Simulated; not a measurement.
# AlGa3N4: the cell at several levels of theory

Cell and atoms of AlGa3N4 built on the database structure prototype are relaxed in turn with PBE and r2SCAN.

Code: an electronic-structure code. PAW datasets, plane waves, zero pressure. (Simulation; spin polarisation is off.)

## 1. The system as given

It is cubic, P-43m (No. 215); a = 4.472 Å in the conventional setting, 11.18 Å³ an atom. Al has 4 N at 1.89 Å; Ga has 4 N at 1.95 Å; N has 1 Al at 1.89 Å and 3 Ga at 1.95 Å.

The structure in full:

```
Al Ga N
1.0
     4.47169    0.00000    0.00000
     0.00000    4.47169    0.00000
     0.00000    0.00000    4.47169
Al Ga N
1 3 4
Direct
  0.00000 0.00000 0.00000
  0.50000 0.50000 0.00000
  0.50000 0.00000 0.50000
  0.00000 0.50000 0.50000
  0.75571 0.75571 0.24429
  0.75571 0.24429 0.75571
  0.24429 0.75571 0.75571
  0.24429 0.24429 0.24429
```

## 2. Relaxation with PBE

Input file input.yaml:

```yaml
crystal:
  lattice:
    - [4.47168536, 0.0, 0.0]
    - [0.0, 4.47168536, 0.0]
    - [0.0, 0.0, 4.47168536]
  atoms:
    - { symbol: Al, position: [0.0, 0.0, 0.0] }
    - { symbol: Ga, position: [0.5, 0.5, 0.0] }
    - { symbol: Ga, position: [0.5, 0.0, 0.5] }
    - { symbol: Ga, position: [0.0, 0.5, 0.5] }
    - { symbol: "N", position: [0.75571442, 0.75571442, 0.24428558] }
    - { symbol: "N", position: [0.75571442, 0.24428558, 0.75571442] }
    - { symbol: "N", position: [0.24428558, 0.75571442, 0.75571442] }
    - { symbol: "N", position: [0.24428558, 0.24428558, 0.24428558] }
kpoints:
  mp_grid: { grid: [6, 6, 6] }
hamiltonian:
  xc: pbe
scf:
  occupations: { method: fermi_dirac, width: 0.02 }
relax:
  f_tol: 0.005
  cell: {}
```

Run with:

```console
dft run input.yaml --threads 4 --pin off --max-ram 5529MiB --backend cpu --events-out ev --progress --plain --runs-dir out
```

Standard output:

```text
Warning: RAYON_NUM_THREADS=4 ignored (pool sized by the plan → 4); use --threads N
Engine: dft, aarch64-unknown-linux-gnu
Pseudopotentials: kind: paw
Pseudopotential: Al, paw, valence charge 3, recommended cutoff 420 eV (normal), Al.paw
Pseudopotential: Ga, paw, valence charge 13, recommended cutoff 420 eV (normal), Ga.paw
Pseudopotential: N, paw, valence charge 5, recommended cutoff 420 eV (normal), N.paw
Functional definition: PBE
  parameter kappa = 0.804
  parameter beta = 0.06672455060314922
  exchange = pbe_x(kappa = kappa, mu = beta*pi^2/3)
  correlation = pbe_c(beta = beta)
Crystal: 8 atoms, lattice volume = 89.416 Å³
Basis set: ecut = 420 eV, 1743 PW (Γ), exchange–correlation on 60×60×60 points (8 copies of the dense FFT grid, shifted against one another)
Bands: 39, of which v1, the nominal top of the filled ones, is band 31 counted from 1 (30 counted from 0)
Symmetry: 24 space group operations
Space group: P-43m (ITA 215), of the structure as read, at distance tolerance 4.5e-5 Å
k-points: 20 of 216 (time reversal used)
Non-local potential: Al, projectors of the file, l = 0: 2, l = 1: 2, l = 2: 1
Non-local potential: Ga, projectors of the file, l = 0: 2, l = 1: 2, l = 2: 3, l = 3: 1
Non-local potential: N, projectors of the file, l = 0: 2, l = 1: 2, l = 2: 1
PAW form: soft (Blöchl's): semilocal exchange-correlation on the pseudo side does not see the compensation charge
PAW one-centre angular grid: Al, 110 points (default); XC on 64 Gauss nodes
PAW one-centre angular grid: Ga, 590 points (default); XC on 64 Gauss nodes
PAW one-centre angular grid: N, 110 points (default); XC on 64 Gauss nodes
Initial density: superposition of atomic densities (neutral atoms: chi_scale 0, normalization atom), corrected by the library's trained network
Initial wavefunctions: pseudopotential atomic-orbital guess
Functional: x = pbe(κ = 0.804, μ = 0.2195149727645171), c = pbe(β = 0.06672455060314922)
SCF iter   1: F=—  HF=-13427.882606 eV  |F-HF|=—  |Δ(HF+E_count)|=         —  Δρ=9.00e-4  dr2=7.06e-4  ethr=1.77e-3  ⟨swp⟩=6.5  Hψ=3084  notcnv=0
preconditioner: auto → Resta (q_TF=auto, 2.567 Å⁻¹)  ε∞=4.6  [insulator: Δε(μ)=2.325 eV  Ē_g=16.187 eV  σ=0.020 eV  W_gap=1.00  n_scr=26 (ndim 8)  ℏωp=30.9 eV  f_vac=0.000  D(μ)=0.00/eV (n_scr^D=0)  ε∞_Penn≈4.6]
SCF iter   2: F=—  HF=-13427.883327 eV  |F-HF|=—  |Δ(HF+E_count)|=   7.21e-4  Δρ=5.15e-4  dr2=1.60e-4  ethr=1.14e-6  ⟨swp⟩=2.1  Hψ=1569  notcnv=0  defer=13
SCF iter   3: F=—  HF=-13427.883498 eV  |F-HF|=—  |Δ(HF+E_count)|=   1.71e-4  Δρ=1.79e-4  dr2=2.84e-5  ethr=2.59e-7  ⟨swp⟩=2.0  Hψ=1256  notcnv=0  defer=13
SCF iter   4: F=—  HF=-13427.883601 eV  |F-HF|=—  |Δ(HF+E_count)|=   1.03e-4  Δρ=6.81e-5  dr2=3.57e-6  ethr=4.58e-8  ⟨swp⟩=2.0  Hψ=1332  notcnv=0  defer=13
SCF iter   5: F=—  HF=-13427.883603 eV  |F-HF|=—  |Δ(HF+E_count)|=   2.12e-6  Δρ=2.23e-5  dr2=3.06e-7  ethr=5.75e-9  ⟨swp⟩=2.0  Hψ=1110  notcnv=0  defer=13
SCF iter   6: F=-13427.883603 eV  HF=-13427.883603 eV  |F-HF|=1.26e-8  |Δ(HF+E_count)|=   2.24e-7  Δρ=7.32e-6  dr2=4.54e-8  ethr=1.61e-10  ⟨swp⟩=4.0  Hψ=2487  notcnv=0
SCF 1 converged in 6 iterations: F = -13427.883603 eV  dr2 = 4.54e-8
relax step   1: F+E_penalty+E_count = -13427.88360292 eV  Δ(F+E_penalty+E_count) = +0.000e0 eV  max|allowed force component| = 3.071e-3 eV/Å  Δτ_max = 0.0000 Å  P = +4.988 GPa  Ω = 89.416 Å³  (6 SCF iters, dr2 threshold 1.00e-7 eV, accepted)
Crystal: 8 atoms, lattice volume = 90.772 Å³
Basis set: ecut = 420 eV, 1791 PW (Γ), exchange–correlation on 60×60×60 points (8 copies of the dense FFT grid, shifted against one another)
Initial density: handed on by an earlier stage of this run
Initial wavefunctions: those handed on with the density
iter 1 solved again at ethr=1.56e-5 eV; its pass at ethr=3.10e-3 eV (dr2=9.65e-3 eV) is discarded
SCF iter   1: F=—  HF=-13427.911340 eV  |F-HF|=—  |Δ(HF+E_count)|=         —  Δρ=3.07e-3  dr2=9.68e-3  ethr=1.56e-5  ⟨swp⟩=2.1  Hψ=3418  notcnv=0
preconditioner: auto → Resta (q_TF=auto, 2.560 Å⁻¹)  ε∞=4.6  [insulator: Δε(μ)=2.203 eV  Ē_g=16.077 eV  σ=0.020 eV  W_gap=1.00  n_scr=26 (ndim 8)  ℏωp=30.7 eV  f_vac=0.000  D(μ)=0.00/eV (n_scr^D=0)  ε∞_Penn≈4.6]
SCF iter   2: F=—  HF=-13427.908723 eV  |F-HF|=—  |Δ(HF+E_count)|=   2.62e-3  Δρ=6.62e-4  dr2=3.94e-4  ethr=1.56e-5  ⟨swp⟩=2.0  Hψ=1167  notcnv=0
SCF iter   3: F=—  HF=-13427.908851 eV  |F-HF|=—  |Δ(HF+E_count)|=   1.28e-4  Δρ=3.89e-4  dr2=1.15e-4  ethr=6.35e-7  ⟨swp⟩=1.4  Hψ=1046  notcnv=0
SCF iter   4: F=—  HF=-13427.908890 eV  |F-HF|=—  |Δ(HF+E_count)|=   3.90e-5  Δρ=8.91e-5  dr2=6.71e-6  ethr=1.86e-7  ⟨swp⟩=3.0  Hψ=1536  notcnv=0
SCF iter   5: F=—  HF=-13427.908887 eV  |F-HF|=—  |Δ(HF+E_count)|=   2.98e-6  Δρ=4.10e-5  dr2=1.05e-6  ethr=1.29e-9  ⟨swp⟩=4.3  Hψ=2733  notcnv=0
SCF iter   6: F=-13427.908888 eV  HF=-13427.908888 eV  |F-HF|=5.83e-8  |Δ(HF+E_count)|=   1.17e-6  Δρ=8.10e-6  dr2=4.38e-8  ethr=1.29e-9  ⟨swp⟩=4.0  Hψ=2624  notcnv=0
SCF 2 converged in 6 iterations: F = -13427.908888 eV  dr2 = 4.38e-8
relax step   2: F+E_penalty+E_count = -13427.90888827 eV  Δ(F+E_penalty+E_count) = -2.529e-2 eV  max|allowed force component| = 9.934e-3 eV/Å  Δτ_max = 0.0009 Å  P = +2.019 GPa  Ω = 90.772 Å³  energy of the carried Pulay correction = -4.196e-3 eV  (6 SCF iters, dr2 threshold 8.00e-7 eV, accepted)
Crystal: 8 atoms, lattice volume = 91.717 Å³
iter 1 solved again at ethr=7.20e-6 eV; its pass at ethr=3.10e-3 eV (dr2=4.47e-3 eV) is discarded
SCF iter   1: F=—  HF=-13427.913212 eV  |F-HF|=—  |Δ(HF+E_count)|=         —  Δρ=2.06e-3  dr2=4.51e-3  ethr=7.20e-6  ⟨swp⟩=2.0  Hψ=3635  notcnv=0
preconditioner: auto → Resta (q_TF=auto, 2.556 Å⁻¹)  ε∞=4.6  [insulator: Δε(μ)=2.137 eV  Ē_g=16.006 eV  σ=0.020 eV  W_gap=1.00  n_scr=26 (ndim 8)  ℏωp=30.5 eV  f_vac=0.000  D(μ)=0.00/eV (n_scr^D=0)  ε∞_Penn≈4.6]
SCF iter   2: F=—  HF=-13427.911999 eV  |F-HF|=—  |Δ(HF+E_count)|=   1.21e-3  Δρ=4.62e-4  dr2=2.02e-4  ethr=7.20e-6  ⟨swp⟩=2.0  Hψ=1163  notcnv=0
SCF iter   3: F=—  HF=-13427.912142 eV  |F-HF|=—  |Δ(HF+E_count)|=   1.43e-4  Δρ=2.70e-4  dr2=5.66e-5  ethr=3.25e-7  ⟨swp⟩=2.0  Hψ=1370  notcnv=0
SCF iter   4: F=—  HF=-13427.912160 eV  |F-HF|=—  |Δ(HF+E_count)|=   1.84e-5  Δρ=6.77e-5  dr2=4.08e-6  ethr=9.12e-8  ⟨swp⟩=2.4  Hψ=1417  notcnv=0
SCF iter   5: F=-13427.912158 eV  HF=-13427.912158 eV  |F-HF|=3.81e-7  |Δ(HF+E_count)|=   1.91e-6  Δρ=3.10e-5  dr2=6.99e-7  ethr=1.29e-9  ⟨swp⟩=4.3  Hψ=2754  notcnv=0
SCF 3 converged in 5 iterations: F = -13427.912158 eV  dr2 = 6.99e-7
relax step   3: F+E_penalty+E_count = -13427.91215837 eV  Δ(F+E_penalty+E_count) = -3.270e-3 eV  max|allowed force component| = 3.280e-3 eV/Å  Δτ_max = 0.0004 Å  P = +0.078 GPa  Ω = 91.717 Å³  energy of the carried Pulay correction = -7.082e-3 eV  (5 SCF iters, dr2 threshold 8.00e-7 eV, accepted)
Crystal: 8 atoms, lattice volume = 91.755 Å³
iter 1 solved again at ethr=1.64e-8 eV; its pass at ethr=3.10e-3 eV (dr2=1.02e-5 eV) is discarded
SCF iter   1: F=—  HF=-13427.911910 eV  |F-HF|=—  |Δ(HF+E_count)|=         —  Δρ=9.30e-5  dr2=1.03e-5  ethr=1.64e-8  ⟨swp⟩=2.3  Hψ=3228  notcnv=0
preconditioner: auto → Resta (q_TF=auto, 2.556 Å⁻¹)  ε∞=4.6  [insulator: Δε(μ)=2.149 eV  Ē_g=16.006 eV  σ=0.020 eV  W_gap=1.00  n_scr=26 (ndim 8)  ℏωp=30.5 eV  f_vac=0.000  D(μ)=0.00/eV (n_scr^D=0)  ε∞_Penn≈4.6]
SCF iter   2: F=—  HF=-13427.912054 eV  |F-HF|=—  |Δ(HF+E_count)|=   1.44e-4  Δρ=3.10e-5  dr2=1.15e-6  ethr=1.64e-8  ⟨swp⟩=2.0  Hψ=1011  notcnv=0
SCF iter   3: F=—  HF=-13427.912054 eV  |F-HF|=—  |Δ(HF+E_count)|=   3.18e-7  Δρ=1.85e-5  dr2=3.61e-7  ethr=1.86e-9  ⟨swp⟩=2.0  Hψ=1341  notcnv=0
SCF iter   4: F=—  HF=-13427.912055 eV  |F-HF|=—  |Δ(HF+E_count)|=   2.64e-7  Δρ=5.97e-6  dr2=3.31e-8  ethr=5.83e-10  ⟨swp⟩=2.0  Hψ=1385  notcnv=0
SCF iter   5: F=-13427.912055 eV  HF=-13427.912055 eV  |F-HF|=1.01e-9  |Δ(HF+E_count)|=   1.05e-8  Δρ=1.94e-6  dr2=3.19e-9  ethr=2.44e-11  ⟨swp⟩=4.0  Hψ=2713  notcnv=0
SCF 4 converged in 5 iterations: F = -13427.912055 eV  dr2 = 3.19e-9
relax step   4: F+E_penalty+E_count = -13427.91205465 eV  Δ(F+E_penalty+E_count) = +1.037e-4 eV  max|allowed force component| = 6.739e-4 eV/Å  Δτ_max = 0.0002 Å  P = +0.002 GPa  Ω = 91.755 Å³  energy of the carried Pulay correction = -7.198e-3 eV  (5 SCF iters, dr2 threshold 1.51e-8 eV, accepted)
Basis set: ecut = 420 eV, 1791 PW (Γ), exchange–correlation on 64×64×64 points (8 copies of the dense FFT grid, shifted against one another)
Initial wavefunctions: pseudopotential atomic-orbital guess (no wavefunctions were taken with the density)
iter 1 solved again at ethr=5.87e-8 eV; its pass at ethr=3.10e-3 eV (dr2=3.64e-5 eV) is discarded
SCF iter   1: F=—  HF=-13427.917152 eV  |F-HF|=—  |Δ(HF+E_count)|=         —  Δρ=5.78e-4  dr2=9.52e-6  ethr=5.87e-8  ⟨swp⟩=3.1  Hψ=5230  notcnv=0
preconditioner: auto → Resta (q_TF=auto, 2.556 Å⁻¹)  ε∞=4.6  [insulator: Δε(μ)=2.152 eV  Ē_g=16.006 eV  σ=0.020 eV  W_gap=1.00  n_scr=26 (ndim 8)  ℏωp=30.5 eV  f_vac=0.000  D(μ)=0.00/eV (n_scr^D=0)  ε∞_Penn≈4.6]
SCF iter   2: F=—  HF=-13427.918960 eV  |F-HF|=—  |Δ(HF+E_count)|=   1.81e-3  Δρ=2.93e-4  dr2=2.69e-6  ethr=1.54e-8  ⟨swp⟩=2.2  Hψ=1112  notcnv=0
SCF iter   3: F=—  HF=-13427.919537 eV  |F-HF|=—  |Δ(HF+E_count)|=   5.77e-4  Δρ=6.10e-5  dr2=1.75e-7  ethr=4.33e-9  ⟨swp⟩=2.8  Hψ=1462  notcnv=0
SCF iter   4: F=—  HF=-13427.919562 eV  |F-HF|=—  |Δ(HF+E_count)|=   2.46e-5  Δρ=5.09e-6  dr2=7.82e-9  ethr=2.82e-10  ⟨swp⟩=2.0  Hψ=1400  notcnv=0
SCF iter   5: F=—  HF=-13427.919562 eV  |F-HF|=—  |Δ(HF+E_count)|=   2.19e-8  Δρ=2.47e-6  dr2=7.46e-10  ethr=1.26e-11  ⟨swp⟩=2.2  Hψ=1342  notcnv=0
SCF iter   6: F=—  HF=-13427.919562 eV  |F-HF|=—  |Δ(HF+E_count)|=   3.10e-8  Δρ=4.62e-7  dr2=1.50e-10  ethr=1.00e-12  ⟨swp⟩=4.2  Hψ=2735  notcnv=0
SCF iter   7: F=-13427.919562 eV  HF=-13427.919562 eV  |F-HF|=7.28e-12  |Δ(HF+E_count)|=  3.09e-10  Δρ=8.71e-8  dr2=5.17e-12  ethr=1.00e-12  ⟨swp⟩=4.0  Hψ=2358  notcnv=0
SCF 5 converged in 7 iterations: F = -13427.919562 eV  dr2 = 5.17e-12
relax step   5: F+E_penalty+E_count = -13427.91956200 eV  Δ(F+E_penalty+E_count) = -7.507e-3 eV  max|allowed force component| = 8.314e-4 eV/Å  Δτ_max = 0.0000 Å  P = +0.132 GPa  Ω = 91.755 Å³  stress off target by 1.32e-1 GPa  SCF on the basis re-selected at this cell (its energy is not comparable with the rows above)  (7 SCF iters)
basis re-selected at this cell: Δ(F+E_penalty+E_count) = -7.507e-3 eV, ΔP = +0.130 GPa vs the last step (what re-selecting the basis moved, of the pressure what is left beyond the Pulay correction that the steps carried, after the strain that the cell walked since its last selection, with what the two solves' SCF thresholds leave and, on support functions, any second-order correction that the steps lacked; it is no measure of the basis error at this ecutwfc). The dense FFT grid was sized anew with the basis: this SCF ran on 32×32×32 points, the steps before it on 30×30×30, so part of this shift can come from that change (see relax.cell in the input reference). This SCF's stress stands 1.32e-1 GPa from its target on what of the cell is left free (relax.cell.stress_tol is 5.00e-2 GPa) and its largest allowed force component is 8.31e-4 eV/Å (relax.f_tol is 5.00e-3 eV/Å): not within both, so this SCF does not close the relaxation
Crystal: 8 atoms, lattice volume = 91.821 Å³
iter 1 solved again at ethr=3.43e-8 eV; its pass at ethr=3.10e-3 eV (dr2=2.13e-5 eV) is discarded
SCF iter   1: F=—  HF=-13427.919312 eV  |F-HF|=—  |Δ(HF+E_count)|=         —  Δρ=1.42e-4  dr2=2.16e-5  ethr=3.43e-8  ⟨swp⟩=2.4  Hψ=3357  notcnv=0
preconditioner: auto → Resta (q_TF=auto, 2.555 Å⁻¹)  ε∞=4.6  [insulator: Δε(μ)=2.145 eV  Ē_g=16.001 eV  σ=0.020 eV  W_gap=1.00  n_scr=26 (ndim 8)  ℏωp=30.5 eV  f_vac=0.000  D(μ)=0.00/eV (n_scr^D=0)  ε∞_Penn≈4.6]
SCF iter   2: F=—  HF=-13427.919383 eV  |F-HF|=—  |Δ(HF+E_count)|=   7.09e-5  Δρ=3.28e-5  dr2=1.00e-6  ethr=3.43e-8  ⟨swp⟩=2.0  Hψ=1011  notcnv=0
SCF iter   3: F=—  HF=-13427.919383 eV  |F-HF|=—  |Δ(HF+E_count)|=   4.97e-8  Δρ=1.84e-5  dr2=2.80e-7  ethr=1.61e-9  ⟨swp⟩=2.0  Hψ=1066  notcnv=0
SCF iter   4: F=-13427.919383 eV  HF=-13427.919383 eV  |F-HF|=2.57e-8  |Δ(HF+E_count)|=   7.45e-8  Δρ=4.55e-6  dr2=1.90e-8  ethr=7.02e-11  ⟨swp⟩=2.1  Hψ=3080  notcnv=0
SCF 6 converged in 4 iterations: F = -13427.919383 eV  dr2 = 1.90e-8
relax step   6: F+E_penalty+E_count = -13427.91938313 eV  Δ(F+E_penalty+E_count) = +1.789e-4 eV  max|allowed force component| = 4.716e-5 eV/Å  Δτ_max = 0.0001 Å  P = +0.002 GPa  Ω = 91.821 Å³  energy of the carried Pulay correction = -2.067e-4 eV  (4 SCF iters, dr2 threshold 4.35e-8 eV, accepted)
iter 1 solved again at ethr=3.34e-8 eV; its pass at ethr=3.10e-3 eV (dr2=2.07e-5 eV) is discarded
SCF iter   1: F=—  HF=-13427.919750 eV  |F-HF|=—  |Δ(HF+E_count)|=         —  Δρ=9.99e-6  dr2=2.82e-8  ethr=3.34e-8  ⟨swp⟩=3.1  Hψ=5333  notcnv=0
preconditioner: auto → Resta (q_TF=auto, 2.555 Å⁻¹)  ε∞=4.6  [insulator: Δε(μ)=2.146 eV  Ē_g=16.001 eV  σ=0.020 eV  W_gap=1.00  n_scr=26 (ndim 8)  ℏωp=30.5 eV  f_vac=0.000  D(μ)=0.00/eV (n_scr^D=0)  ε∞_Penn≈4.6]
SCF iter   2: F=—  HF=-13427.919826 eV  |F-HF|=—  |Δ(HF+E_count)|=   7.63e-5  Δρ=5.70e-6  dr2=1.20e-8  ethr=4.55e-11  ⟨swp⟩=2.0  Hψ=1400  notcnv=0
SCF iter   3: F=—  HF=-13427.919826 eV  |F-HF|=—  |Δ(HF+E_count)|=   7.92e-9  Δρ=2.96e-6  dr2=3.48e-9  ethr=1.94e-11  ⟨swp⟩=3.0  Hψ=1630  notcnv=0
SCF iter   4: F=—  HF=-13427.919826 eV  |F-HF|=—  |Δ(HF+E_count)|=   4.79e-9  Δρ=4.47e-7  dr2=1.18e-10  ethr=5.61e-12  ⟨swp⟩=2.2  Hψ=1398  notcnv=0
SCF iter   5: F=-13427.919826 eV  HF=-13427.919826 eV  |F-HF|=1.09e-11  |Δ(HF+E_count)|=  1.35e-10  Δρ=1.97e-7  dr2=3.83e-11  ethr=1.00e-12  ⟨swp⟩=4.0  Hψ=2601  notcnv=0
SCF 7 converged in 5 iterations: F = -13427.919826 eV  dr2 = 3.83e-11
relax step   7: F+E_penalty+E_count = -13427.91982641 eV  Δ(F+E_penalty+E_count) = -4.433e-4 eV  max|allowed force component| = 3.715e-6 eV/Å  Δτ_max = 0.0000 Å  P = +0.004 GPa  Ω = 91.821 Å³  stress off target by 3.75e-3 GPa  SCF on the basis re-selected at this cell (its energy is not comparable with the rows above)  (5 SCF iters)
basis re-selected at this cell: Δ(F+E_penalty+E_count) = -4.433e-4 eV, ΔP = +0.002 GPa vs the last step (what re-selecting the basis moved, of the pressure what is left beyond the Pulay correction that the steps carried, after the strain that the cell walked since its last selection, with what the two solves' SCF thresholds leave and, on support functions, any second-order correction that the steps lacked; it is no measure of the basis error at this ecutwfc). This SCF's stress stands 3.75e-3 GPa from its target on what of the cell is left free (relax.cell.stress_tol is 5.00e-2 GPa) and its largest allowed force component is 3.72e-6 eV/Å (relax.f_tol is 5.00e-3 eV/Å): within both
SCF converged after 5 iterations
Free energy (F): -13427.919826 eV
Harris-Foulkes:  -13427.919826 eV  (|F-HF|=1.09e-11)
Internal energy: -13427.919826 eV  (E = F + TS)
E sigma→0 (E₀):  -13427.919826 eV
Fermi energy:    9.712158 eV
--- Per-component energies (eV) ---
  E_band       = -33.733389
  E_kinetic    = 896.448995
  E_local      = -6572.133096  (includes V_loc(G=0)·N_el)
  E_nonlocal   = 1478.065616
  E_hartree    = 3003.905265
  E_xc         = -486.744610
  E_vxc        = -508.411098  (∫ρ·V_xc dr)
  E_paw        = -6956.066391  (= ΣΔE_a)
  E_vpaw       = -1335.515097  (= ΣTr[D̂ρ^β])
  E_aug_tail   = 0.000363  (compensation charges beyond the density's cutoff)
  E_ewald      = -4791.395968
  E_smearing   = -0.000000  (= −TS)
  E_closure    = -0.000000  (closes the sum)
  Σ components = -13427.919826   (vs F -13427.919826, Δ=0.00e0)
--- Forces (eV/Å), atoms counted from 1 ---
  atom   1  Al     0.00000000     0.00000000    -0.00000000
  atom   2  Ga     0.00000000     0.00000000    -0.00000000
  atom   3  Ga    -0.00000000    -0.00000000    -0.00000000
  atom   4  Ga    -0.00000000     0.00000000    -0.00000000
  atom   5  N     -0.00000372    -0.00000372     0.00000372
  atom   6  N     -0.00000372     0.00000372    -0.00000372
  atom   7  N      0.00000372    -0.00000372    -0.00000372
  atom   8  N      0.00000372     0.00000372     0.00000372
  max |Σ_I F_I| component: 1.97e-17 eV/Å
--- Stress (GPa, compression-positive) ---
        0.003746       0.000000      -0.000000
        0.000000       0.003746       0.000000
       -0.000000       0.000000       0.003746
  P = ⅓ Tr σ = 0.0037 GPa (0.037 kbar)
--- Relaxed structure (5 steps of the walk, 5 accepted, 2 SCFs on fresh bases) ---
  F+E_penalty+E_count = -13427.91982641 eV   max|allowed force component| = 3.715e-6 eV/Å   (the final SCF, on the basis selected at the relaxed cell)
  cell:  # Å, volume = 91.8213 Å³
    - [4.511433185535383, -8.987673073807101e-34, -1.3441412192299269e-33]
    - [-5.135813185032629e-34, 4.511433185535383, 1.9540138105332144e-33]
    - [-1.3441412192299269e-33, 1.9540138105332144e-33, 4.511433185535383]
  atoms:
    - { symbol: Al, position: [1.7047926925897903e-20, 3.0307425646040464e-21, 7.576856411510127e-21] }
    - { symbol: Ga, position: [0.49999999999999994, 0.49999999999999994, 7.576856411510145e-21] }
    - { symbol: Ga, position: [0.49999999999999994, 3.0307425646040076e-21, 0.49999999999999994] }
    - { symbol: Ga, position: [1.7047926925897963e-20, 0.49999999999999994, 0.49999999999999994] }
    - { symbol: N, position: [0.7557438354948132, 0.7557438354948132, 0.24425616450518686] }
    - { symbol: N, position: [0.7557438354948132, 0.24425616450518686, 0.7557438354948132] }
    - { symbol: N, position: [0.24425616450518686, 0.7557438354948132, 0.7557438354948132] }
    - { symbol: N, position: [0.24425616450518686, 0.24425616450518686, 0.24425616450518686] }
```

It took 17 s on 4 threads of Arm Neoverse N1, shared host; peak memory 0.4 GiB.

The path of the relaxation:

```
step  energy change (meV/atom)  largest force (eV/Å)  pressure (GPa)  volume (Å³/atom)
   1                       0.0                0.0031            4.99            11.177
   2                      -3.2                0.0099            2.02            11.346
   3                      -3.6                0.0033            0.08            11.465
   4                      -3.6                0.0007            0.00            11.469
   5                      -4.5                0.0008            0.13            11.469
   6                      -4.5                0.0000            0.00            11.478
   7                      -4.5                0.0000            0.00            11.478
```

Steps 5, 7 solve the same cell on a plane-wave basis chosen anew, so the energy can jump there without a move.

The table lists every geometry solved, with passes on a fresh basis, whose energies don't compare exactly with the rows above.

```
                       before   after   change
                a (Å)   4.472   4.511  +0.89 %
     volume (Å³/atom)  11.177  11.478  +2.69 %
shortest distance (Å)   1.892   1.909  +0.88 %
          space group   P-43m   P-43m     same
```

(Part 1 of 2 ends here.)
